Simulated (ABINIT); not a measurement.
Input of an ABINIT 10.8.3 (patched build) run:

run.abi

```
pp_dirpath "./"
pseudos "Zr.upf, S.upf"

acell 6.8626217828 6.8626217828 6.8626217828
rprim
     0.0000000000     0.7071067812     0.7071067812
     0.7071067812     0.0000000000     0.7071067812
     0.7071067812     0.7071067812     0.0000000000
ntypat 2
znucl 40 16
natom 2
typat 1 2
xred
     0.0000000000     0.0000000000     0.0000000000
     0.5000000000     0.5000000000     0.5000000000
chkprim 0
chksymtnons 0
tolsym 1.0e-6

ecut 35.0

kptopt 1
ngkpt 7 7 7
nshiftk 1
shiftk 0.0 0.0 0.0

ixc 7

nband 13
occopt 3
tsmear 0.05 eV

nstep 100
tolvrs 1.0e-10

iomode 3
prtwf 0
prtden 0
prteig 0
prtebands 0
enunit 1
```

Potentials or basis: PseudoDojo NC SR LDA v0.4.1 standard.

Run with:

```bash
$ abinit run.abi > log 2>&1
```

Q: What does it give for the band gap on the k mesh?

A: None (metal or under the smearing width).

Q: Estimate the pressure.

A: 0.0 GPa.

Cost: the LDA single point behind this (2 atoms in its input) took 25 s (wall time) on one thread of Intel Xeon Platinum 8259CL (Skylake/Cascade Lake). The host was shared with other jobs.
